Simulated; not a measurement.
# CaCu2S2 and its Ca-free host: average intercalation voltage, by script

What average voltage does CaCu2S2 give? A script is to give an average intercalation voltage; the system is CaCu2S2 and its Ca-free host.

All numbers are computed with an electronic-structure code through its Python package. Level of theory: DFT PBE+D3(BJ), plane waves, norm-conserving potentials.

## 1. The system

CaCu2S2 P-3m1: The structure is trigonal, space group P-3m1 (No. 164). Conventional cell: a = 3.940 Å, b = 3.940 Å, c = 6.523 Å, α = 90.00°, β = 90.00°, γ = 120.00°. Around Ca (site symmetry -3m) lie 6 S at 2.81 Å. Cu (site symmetry 3m) has 4 S at 2.41 Å as nearest neighbours. S (site symmetry 3m) has 4 Cu at 2.41 Å and 3 Ca at 2.81 Å as nearest neighbours.

Ca Fm-3m: It takes space group Fm-3m (No. 225, cubic). The conventional cell has a = 5.588 Å, b = 5.588 Å, c = 5.588 Å, α = 90.00°, β = 90.00°, γ = 90.00°. Ca (site symmetry m-3m) is surrounded by 12 Ca at 3.95 Å.

CuS P-3m1: The structure is trigonal, space group P-3m1 (No. 164). The conventional cell has a = 3.940 Å, b = 3.940 Å, c = 6.523 Å, α = 90.00°, β = 90.00°, γ = 120.00°. Cu (site symmetry 3m) is surrounded by 4 S at 2.41 Å. Around S (site symmetry 3m) lie 4 Cu at 2.41 Å.

No structure file is read: the coordinates are typed or built in the script.

## 2. Script

Input file run_voltage.py:

```python
from collections import Counter
import warnings

import dft as az
import numpy as np

PHASES = {
    "CaCu2S2": (
        [(3.94, 0.0, 0.0), (-1.97, 3.41214, 0.0), (0.0, 0.0, 6.523)],
        [
            ("Ca", (0.0, 0.0, 0.0)),
            ("Cu", (1 / 3, 2 / 3, 0.37649)),
            ("Cu", (2 / 3, 1 / 3, 0.62351)),
            ("S", (1 / 3, 2 / 3, 0.7463)),
            ("S", (2 / 3, 1 / 3, 0.2537)),
        ],
    ),
    "Ca": (
        [(0.0, 2.7942, 2.7942), (2.7942, 0.0, 2.7942), (2.7942, 2.7942, 0.0)],
        [
            ("Ca", (0.0, 0.0, 0.0)),
        ],
    ),
}


def build(vectors, sites):
    crystal = az.Crystal(lattice=az.Lattice.of(vectors))
    for symbol, position in sites:
        crystal = crystal.atom(symbol, position)
    return crystal


def compute(name, crystal):
    calc = (
        crystal.calculation()
        .functional("PBE", dispersion="D3(BJ)")
        .pseudopotentials("nc")
        .scf(extra_bands=2, lower_state_search="light")
        .accuracy("low")
        .kpoints(spacing=0.3)
        .occupations("gaussian", width=0.05)
        .band_table()
    )
    calc = calc.relax(force_tolerance=0.02, max_steps=40, cell=True)
    return calc.run(threads=1)

def relaxed_twice(name, crystal):
    # the second pass draws mesh and plane waves anew for the relaxed cell
    first = compute(name, crystal)
    again = az.Crystal(lattice=az.Lattice.of(first.lattice.cell_ang))
    for site in first.report["lattice"]["sites"]:
        again = again.atom(site["symbol"], site["position_frac"])
    return compute(name, again)


def counts(outcome):
    return Counter(site.symbol for site in outcome.lattice.sites)


def gap_ev(outcome):
    # nan where the run reports no band edges: a metal, overlapping bands, or a gap that is small against the smearing
    edges = outcome.report.get("band_edges_ev")
    return edges[1] - edges[0] if edges else float("nan")

warnings.simplefilter("ignore", az.DeckWarning)

phases = {name: build(*cell) for name, cell in PHASES.items()}
host = phases["CaCu2S2"].resolved()
for site in phases["CaCu2S2"].resolved().sites:
    if site.symbol == "Ca":
        host = host.vacancy("Ca", at=site.position)
phases["CuS"] = host.resolved()

done = {}
for name, crystal in phases.items():
    done[name] = relaxed_twice(name, crystal)
    print(f"{name}: {done[name].report['energy_sigma0_ev']:.4f} eV, {len(done[name].lattice.sites)} atoms")

full, empty, metal = done["CaCu2S2"], done["CuS"], done["Ca"]
n = counts(full)["Ca"]
reaction = full.report["energy_sigma0_ev"] - empty.report["energy_sigma0_ev"] - n * metal.report["energy_sigma0_ev"] / len(metal.lattice.sites)
voltage = -reaction / (2 * n)
v_full, v_empty = (abs(np.linalg.det(o.lattice.cell_ang)) for o in (full, empty))
print(f"average voltage {voltage:.3f} V for {n} Ca per cell")
print(f"cell volume {v_empty:.2f} -> {v_full:.2f} A^3 on insertion ({100 * (v_full / v_empty - 1):+.1f} %)")
```

## 3. What the engine is handed

The engine receives this input (first run):

```yaml
crystal:
  lattice:
    - [3.94, 0.0, 0.0]
    - [-1.97, 3.41214, 0.0]
    - [0.0, 0.0, 6.523]
  atoms:
    - { symbol: Ca, position: [0.0, 0.0, 0.0] }
    - { symbol: Cu, position: [0.3333333333333333, 0.6666666666666666, 0.37649] }
    - { symbol: Cu, position: [0.6666666666666666, 0.3333333333333333, 0.62351] }
    - { symbol: S, position: [0.3333333333333333, 0.6666666666666666, 0.7463] }
    - { symbol: S, position: [0.6666666666666666, 0.3333333333333333, 0.2537] }
accuracy: low
kpoints:
  mp_grid:
    kspacing: 0.3
hamiltonian:
  xc: pbe
  dispersion: d3bj
  pseudopotentials:
    kind: nc
scf:
  n_extra_bands: 2
  lower_state_search: light
  occupations:
    method: gaussian
    width: 0.05
relax:
  f_tol: 0.02
  max_steps: 40
  cell: {}
output:
  eigenvalues: true
```

## 4. Launch

Command:

```sh
> python run_voltage.py
```

The log of the run:

```text
CaCu2S2: -11986.3067 eV, 5 atoms
Ca: -1053.6566 eV, 1 atoms
CuS: -10928.0118 eV, 4 atoms
average voltage 2.319 V for 1 Ca per cell
cell volume 66.46 -> 82.79 A^3 on insertion (+24.6 %)
```

Run time: 13 min. Hardware: 1 thread of Arm Neoverse V1, shared host; peak memory 0.73 GiB.

## 5. What each run gave

One row for each of the 6 runs:

| run | system | space group at the end | energy (eV/atom) | final volume (Å³/atom) | pressure (GPa) | gap on the mesh (eV) | SCF cycles in all | CPU time (s) |
| --- | --- | --- | --- | --- | --- | --- | --- | --- |
| 1 | CaCu2S2 (5 atoms) | P-3m1 | -2397.2613 | 16.56 | -0.01 | 1.28 | 51 | 300 |
| 2 | CaCu2S2 (5 atoms) | P-3m1 | -2397.2613 | 16.56 | -0.01 | 1.28 | 16 | 89 |
| 3 | Ca (1 atom) | Fm-3m | -1053.6566 | 40.45 | -0.01 | 0.00 | 21 | 13 |
| 4 | Ca (1 atom) | Fm-3m | -1053.6566 | 40.45 | -0.01 | 0.00 | 10 | 5.6 |
| 5 | CuS (4 atoms) | P-3m1 | -2732.0030 | 16.62 | 0.02 | 0.00 | 69 | 320 |
| 6 | CuS (4 atoms) | P-3m1 | -2732.0030 | 16.62 | 0.02 | 0.00 | 11 | 46 |

Energies are extrapolated to zero smearing width, as in the script. Totals carry meaning only in balanced differences at one level of theory.

## 6. The relaxation of run 1, step by step

Relaxation path:

| step | E - E(step 1) (eV/cell) | largest force component (eV/Å) | pressure (GPa) | volume (Å³) |
| --- | --- | --- | --- | --- |
| 1 | 0.0000 | 0.2626 | -4.52 | 87.69 |
| 2 | -0.0529 | 0.4627 | -0.71 | 83.20 |
| 3 | -0.0764 | 0.0931 | 0.35 | 82.57 |
| 4 | -0.0786 | 0.0533 | -0.03 | 82.84 |
| 5 | -0.0794 | 0.0190 | -0.03 | 82.82 |
| 6 | -0.0796 | 0.0094 | 0.02 | 82.78 |
| 7 | -0.0796 | 0.0001 | 0.00 | 82.79 |
| 8 | -0.0795 | 0.0001 | -0.01 | 82.79 |

Step 1 is the start.

|  | before | after | change |
| --- | --- | --- | --- |
| a (Å) | 3.940 | 3.857 | -2.1 % |
| b (Å) | 3.940 | 3.857 | -2.1 % |
| c (Å) | 6.523 | 6.425 | -1.5 % |
| volume (Å³/atom) | 17.54 | 16.56 | -5.6 % |
| shortest distance (Å) | 2.412 | 2.348 | -2.6 % |
| space group (0.01 Å) | P-3m1 | P-3m1 | same |

The run keeps the 12 symmetry operations of the start, so it could not have lowered the symmetry.

## 7. How the relaxation of run 2 went

Relaxation path:

```csv
step,E - E(step 1) (eV/cell),largest force component (eV/Å),pressure (GPa),volume (Å³)
1,0.0000,0.0001,-0.01,82.79
2,0.0000,0.0001,-0.01,82.79
```

Step 1 is the start.

|  | before | after | change |
| --- | --- | --- | --- |
| a (Å) | 3.857 | 3.857 | 0.0 % |
| b (Å) | 3.857 | 3.857 | 0.0 % |
| c (Å) | 6.425 | 6.425 | 0.0 % |
| volume (Å³/atom) | 16.56 | 16.56 | 0.0 % |
| shortest distance (Å) | 2.348 | 2.348 | 0.0 % |
| space group (0.01 Å) | P-3m1 | P-3m1 | same |

The run keeps the 12 symmetry operations of the start, so it could not have lowered the symmetry.

## 8. What came out

```
       quantity    value
average voltage  2.319 V
  runs compared        6
```

In words: The voltage is an average between the two end compositions, without entropy or volume terms. The average voltage against Ca metal is 2.319 V for 1 Ca a cell, and insertion changes the volume by +24.6 %. In run 1, the volume shrank by 5.6 % over 6 moves, and the space group stayed P-3m1. Run 2: After 0 moves the largest shift is 0.000 Å. The start was already close to the minimum. Notes:
- The settings weren't tested for convergence.
- The run is spin-unpolarised.
- Dispersion corrections can be several per cent off in the lattices and pressures of metals.
- The cells come from databases of deposited and of computed structures, and not all need be stable phases.
- The emptied host keeps the framework's symmetry and may not be a stable phase; the voltage is an average over full removal at zero temperature. Mesh, spin state and self-interaction can shift such a voltage by tenths of a volt.
